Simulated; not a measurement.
**MoHO (doublet): inputs that go wrong at a displaced geometry (v1)**

3 inputs are run for MoHO (doublet) as typed; the log has to tell whether the result can be used and what must change.

The runs use an electronic-structure code, Gaussian basis; the settings change from run to run.

15 further runs of the same task are left out: 7 that didn't finish, 8 set aside as unsound or not needed. Runs told in other sessions of the task aren't counted.

### Step 1. The geometry

The geometry is a PBE0/def2-TZVP stationary point (not a proven minimum) with its atoms shifted at random (size 0.040 Å). No spin-orbit coupling is included. Elements past krypton take def2 core potentials.

3 atoms, charge 0, spin multiplicity 2.

Atoms are counted from 1 here; the program's logs count them from 0.

Bond lengths: Mo1–O2 1.655 Å, Mo1–H3 1.738 Å. Angles: O2–Mo1–H3 110.5°.

### Step 2. Input 1

The input, in.yaml:

```yaml
crystal:
  periodic: [false, false, false]
  atoms:
    - {symbol: Mo, position_ang: [-0.000303, -0.031687, 0.227309]}
    - {symbol: O, position_ang: [-0.001136, 0.092680, -1.423291]}
    - {symbol: H, position_ang: [0.046828, 1.545000, 0.956188]}
basis:
  gaussian: {orbitals: def2-SVP}
magnetization: {spin_polarized: false, initial_magnetization: 1}
correlation: {active_space: {ras: {orbitals: [11, 1, 38], electrons: 43, max_holes: 2, max_particles: 2}, fixed_orbitals: true}}
```

Started as:

```console
> dft run in.yaml --threads 1 --pin off --events-out ev --progress --plain --max-ram 2393MiB
```

What it wrote:

```text
Functional definition: HF
  name "HF"
  cite "Fock, Z. Phys. 61, 126 (1930) doi:10.1007/BF01340294"
  parent pbe
  exchange = exact_x
  correlation = 0
512 factors; integrals over basis functions are off by at most 9.6e-4 eV
mean field evaluation 1: about -3880.7188 eV, gradient 4.5e1 eV
mean field evaluation 2: about -3880.8128 eV, gradient 4.5e1 eV
mean field evaluation 4: about -3885.4146 eV, gradient 3.2e0 eV
mean field evaluation 8: about -3885.5759 eV, gradient 1.1e0 eV
mean field evaluation 16: about -3885.7460 eV, gradient 4.8e-1 eV
mean field evaluation 32: about -3885.8260 eV, gradient 5.7e-1 eV
mean field evaluation 64: about -3885.1749 eV, gradient 1.7e-6 eV
mean field evaluation 96: about -3885.8094 eV, gradient 5.3e-1 eV
mean field evaluation 128: about -3885.8498 eV, gradient 1.0e0 eV
mean field evaluation 160: about -3876.7971 eV, gradient 3.0e1 eV
mean field evaluation 192: about -3885.9838 eV, gradient 1.9e-1 eV
mean field evaluation 224: about -3885.7862 eV, gradient 1.2e0 eV
mean field evaluation 256: about -3885.8144 eV, gradient 4.4e-3 eV
mean field evaluation 288: about -3885.1715 eV, gradient 3.8e-1 eV
mean field evaluation 320: about -3885.8134 eV, gradient 9.5e-2 eV
mean field -3885.98597608 eV, -142.8073506051 hartree, gradient 2.3e-6 eV, S^2 0.750000; 21 other end points of the search recorded, 0 dependent functions left out
reference -3885.98597608 eV, -142.8073506051 hartree; 12, 11 occupied and 38, 39 virtual orbitals, 512 factors
Error: 43 electrons in 50 orbitals form no window around the highest filled level of the reference
```

Wall time 3.2 s (1 thread of Arm Neoverse V1, shared host).

What is wrong: The run stopped with an error. The electron count of the restricted space is wrong. Fix: count the correlated electrons again.

### Step 3. Input 2

The input, in.yaml:

```yaml
crystal:
  periodic: [false, false, false]
  atoms:
    - {symbol: Mo, position_ang: [-0.000303, -0.031687, 0.227309]}
    - {symbol: O, position_ang: [-0.001136, 0.092680, -1.423291]}
    - {symbol: H, position_ang: [0.046828, 1.545000, 0.956188]}
basis:
  gaussian: {orbitals: def2-SVP}
correlation: {method: sc_nevpt2, electrons: outside_noble_gas, active_space: {window: {electrons: 3, orbitals: 3}}}
accuracy: high
magnetization: {spin_polarized: true, initial_magnetization: 1}
```

Same command.

What it wrote:

```text
Error: invalid value for `correlation.active_space`: it starts from restricted Hartree–Fock orbitals; set hamiltonian.xc: hf without magnetization.spin_polarized
```

Wall time 0.03 s (1 thread of Arm Neoverse V1, shared host).

What is wrong: The run was refused. An active space is asked on unrestricted orbitals. Fix: drop spin_polarized: true.

### Step 4. Input 3

The input, in.yaml:

```yaml
crystal:
  periodic: [false, false, false]
  atoms:
    - {symbol: Mo, position_ang: [-0.000303, -0.031687, 0.227309]}
    - {symbol: O, position_ang: [-0.001136, 0.092680, -1.423291]}
    - {symbol: H, position_ang: [0.046828, 1.545000, 0.956188]}
basis:
  gaussian: {orbitals: def2-SVP}
magnetization: {spin_polarized: false, initial_magnetization: 1}
correlation: {active_space: {ras: {orbitals: [10, 1, 38], electrons: 18, max_holes: 2, max_particles: 2}, fixed_orbitals: true}}
accuracy: high
scf: {omitted_lower_state_checks: [cluster_reference]}
output: {forces: true}
```

Same command.

What it wrote:

```text
Functional definition: HF
  name "HF"
  cite "Fock, Z. Phys. 61, 126 (1930) doi:10.1007/BF01340294"
  parent pbe
  exchange = exact_x
  correlation = 0
these checks for a lower state are left out or cut short: cluster_reference
1022 factors; integrals over basis functions are off by at most 3.3e-9 eV
mean field evaluation 1: about -3880.7161 eV, gradient 4.5e1 eV
mean field evaluation 2: about -3880.8130 eV, gradient 4.5e1 eV
mean field evaluation 4: about -3885.4147 eV, gradient 3.2e0 eV
mean field evaluation 8: about -3885.5760 eV, gradient 1.1e0 eV
mean field evaluation 16: about -3885.7454 eV, gradient 4.8e-1 eV
mean field evaluation 32: about -3885.8145 eV, gradient 7.8e-8 eV
mean field evaluation 64: about -3885.1688 eV, gradient 1.7e-1 eV
mean field evaluation 96: about -3885.8145 eV, gradient 4.7e-3 eV
mean field evaluation 128: about -3885.3601 eV, gradient 1.2e0 eV
mean field evaluation 160: about -3885.9658 eV, gradient 2.5e-1 eV
mean field evaluation 192: about -3879.8310 eV, gradient 2.5e1 eV
mean field evaluation 224: about -3885.8545 eV, gradient 9.9e-1 eV
mean field evaluation 256: about -3884.3368 eV, gradient 5.7e0 eV
mean field evaluation 288: about -3885.8145 eV, gradient 1.5e-4 eV
mean field evaluation 320: about -3885.9492 eV, gradient 9.5e-1 eV
mean field evaluation 352: about -3885.8143 eV, gradient 8.3e-2 eV
mean field evaluation 384: about -3885.8145 eV, gradient 5.0e-7 eV
mean field -3885.98608124 eV, -142.8073544696 hartree, gradient 1.4e-8 eV, S^2 0.750000; 22 other end points of the search recorded, 0 dependent functions left out
reference -3885.98608124 eV, -142.8073544696 hartree; 12, 11 occupied and 38, 39 virtual orbitals, 1022 factors
Error: 18 electrons in 49 orbitals form no window around the highest filled level of the reference
```

Run time: 4.8 s. Hardware: 1 thread of Arm Neoverse V1, shared host.

Diagnosis: The run stopped with an error. The electron count of the restricted space is wrong. To mend it, count the correlated electrons again.

### Step 5. Summary

```tsv
input	level	ended	cause	time
1	CISD/def2-SVP	stopped by an error	the electron count of the restricted space is wrong	3.2 s
2	NEVPT2(3,3)/def2-SVP	refused	an active space is asked on unrestricted orbitals	0.03 s
3	CISD/def2-SVP	stopped by an error	the electron count of the restricted space is wrong	4.8 s
```

2 stopped by an error, 1 refused.
